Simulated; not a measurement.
## Nudged elastic band run: K6H2Cl2O3

Input file:

```yaml
crystal:
  lattice:
    - [7.269563, 0.0, 0.0]
    - [-3.600722, 6.317401, 0.0]
    - [0.0, 0.0, 15.533233]
  atoms:
    - { symbol: K, position: [0.72837322, 0.66842401, -0.00585637] }
    - { symbol: K, position: [0.95957705, 0.29229536, -0.00488757] }
    - { symbol: K, position: [0.35058079, 0.06373832, -0.00338174] }
    - { symbol: Cl, position: [0.34396728, 0.67551183, 0.06564683] }
    - { symbol: O, position: [0.0093078, 0.0046093, 0.0643781] }
    - { symbol: K, position: [0.73362153, 0.04448238, 0.170252] }
    - { symbol: K, position: [0.35336679, 0.30831298, 0.17187538] }
    - { symbol: K, position: [0.96775199, 0.68832221, 0.17127156] }
    - { symbol: Cl, position: [1.04232073, 1.04153215, 0.31630586] }
    - { symbol: O, position: [0.68213446, 0.34120978, 0.07881047] }
    - { symbol: O, position: [0.61308594, 0.6525523, 0.28810803] }
    - { symbol: H, position: [0.74931952, 0.77538646, 0.30886542] }
    - { symbol: H, position: [0.53194377, 0.58968085, 0.34007614] }
basis:
  ecutwfc: 420.0
kpoints:
  mp_grid: { grid: [2, 2, 1] }
hamiltonian:
  xc: pbe
  dispersion: d3bj
scf:
  occupations: { method: gaussian, width: 0.05 }
  lower_state_search: "off"
  max_iter: 88
neb:
  images: 5
  f_tol: 0.03
  initial_path: idpp
  max_iterations: 29
  optimiser: lbfgs
  constraints: [{ sites: [4] }]
  final_atoms:
    - { symbol: K, position: [1.00908042, 0.8252238, -0.06455362] }
    - { symbol: K, position: [0.76794294, 0.14361944, 0.02824517] }
    - { symbol: K, position: [0.33290235, 0.3639761, 0.07702526] }
    - { symbol: Cl, position: [0.36598414, 0.73284988, -0.0359375] }
    - { symbol: O, position: [0.00930781, 0.00460932, 0.0643781] }
    - { symbol: K, position: [0.27440876, -0.10704658, 0.15766733] }
    - { symbol: K, position: [0.76235589, 0.72675735, 0.17536479] }
    - { symbol: K, position: [0.97523835, 0.28621763, 0.25971349] }
    - { symbol: Cl, position: [1.05675142, 0.93482006, 0.32087879] }
    - { symbol: O, position: [0.65494523, 0.29051051, 0.15510558] }
    - { symbol: O, position: [0.34923496, 0.58869109, 0.20994923] }
    - { symbol: H, position: [0.59068294, 0.29942713, 0.20879311] }
    - { symbol: H, position: [0.39006839, 0.61802617, 0.27074962] }
  order_check: true
```

Run as:

```bash
$ dft run input.yaml --threads 1 --pin off --max-ram 3072MiB --backend cpu --events-out ev --progress --plain --runs-dir out
```

Output, in part (warnings, iteration lines):

```
NEB end point (image 0): max|allowed force component| = 1.636e-2 eV/Å (the criterion of neb.relax_end_points is 1.000e-2)
NEB iter   1: max|band force component| = 4.174e0 eV/Å  barrier→ = 7.1734 eV  barrier← = 8.3502 eV  Δτ_max = 0.0630 Å  (94 SCF iters)
NEB iter   2: max|band force component| = 4.350e0 eV/Å  barrier→ = 7.0861 eV  barrier← = 8.2628 eV  Δτ_max = 0.0660 Å  (51 SCF iters)
NEB iter   3: max|band force component| = 3.942e0 eV/Å  barrier→ = 7.0050 eV  barrier← = 8.1817 eV  Δτ_max = 0.2000 Å  (54 SCF iters)
NEB iter   4: max|band force component| = 1.126e1 eV/Å  barrier→ = 6.7476 eV  barrier← = 7.9244 eV  Δτ_max = 0.1798 Å  (59 SCF iters)
NEB iter   5: max|band force component| = 5.600e0 eV/Å  barrier→ = 6.6744 eV  barrier← = 7.8512 eV  Δτ_max = 0.0474 Å  (46 SCF iters)
NEB iter   6: max|band force component| = 4.357e0 eV/Å  barrier→ = 6.6235 eV  barrier← = 7.8002 eV  Δτ_max = 0.2000 Å  (42 SCF iters)
NEB iter   7: max|band force component| = 7.438e0 eV/Å  barrier→ = 6.3847 eV  barrier← = 7.5614 eV  Δτ_max = 0.1152 Å  (53 SCF iters)
NEB iter   8: max|band force component| = 3.490e0 eV/Å  barrier→ = 6.2868 eV  barrier← = 7.4636 eV  Δτ_max = 0.0273 Å  (44 SCF iters)
[... lines left out ...]
NEB iter  29: max|band force component| = 1.276e0 eV/Å  barrier→ = 3.1723 eV  barrier← = 4.3490 eV  Δτ_max = 0.0242 Å  (34 SCF iters)
Error: NEB band did not converge after 29 iterations: max|band force component| = 1.28e0 eV/Å (threshold 3.0e-2); raise `neb.max_iterations` in a new run, which can start from the last band evaluated (`neb.initial_path`, with `crystal.atoms` and `neb.final_atoms` set to its first and last images), …
```

The run ended unconverged. The band didn't meet its force threshold, so its energies are provisional: the largest band force was still 1.28 eV/Å, and over the last iterations the top moved between 3.17 and 3.35 eV. Neighbouring images lie up to 1.7 Å apart, so the band is torn or far too coarse. The end points aren't both relaxed to the band's threshold either. Limits of this set-up: coarse k mesh, thin slab, slab without dipole correction.

Final band (atoms are numbered from 1 in the order of the input):

```json
{"image": "0", "path coordinate (Å)": "0.00", "energy (eV)": "0.00", "K1–K8 (Å)": "3.22", "K1–O10 (Å)": "2.59", "Cl4–K7 (Å)": "3.17"}
{"image": "1", "path coordinate (Å)": "1.55", "energy (eV)": "0.67", "K1–K8 (Å)": "3.53", "K1–O10 (Å)": "2.74", "Cl4–K7 (Å)": "3.31"}
{"image": "2", "path coordinate (Å)": "3.12", "energy (eV)": "2.38", "K1–K8 (Å)": "4.12", "K1–O10 (Å)": "3.05", "Cl4–K7 (Å)": "3.11"}
{"image": "3", "path coordinate (Å)": "4.74", "energy (eV)": "2.66", "K1–K8 (Å)": "4.76", "K1–O10 (Å)": "3.48", "Cl4–K7 (Å)": "3.11"}
{"image": "4", "path coordinate (Å)": "6.41", "energy (eV)": "3.17", "K1–K8 (Å)": "5.32", "K1–O10 (Å)": "4.07", "Cl4–K7 (Å)": "3.28"}
{"image": "5", "path coordinate (Å)": "8.13", "energy (eV)": "-0.42", "K1–K8 (Å)": "5.92", "K1–O10 (Å)": "4.45", "Cl4–K7 (Å)": "3.91"}
{"image": "6", "path coordinate (Å)": "9.77", "energy (eV)": "-1.18", "K1–K8 (Å)": "6.12", "K1–O10 (Å)": "4.84", "Cl4–K7 (Å)": "4.38"}
```

The run took 14 min on 1 thread of Intel(R) Xeon(R) Platinum 8488C (Sapphire Rapids) (shared host), peak memory 1.2 GiB.
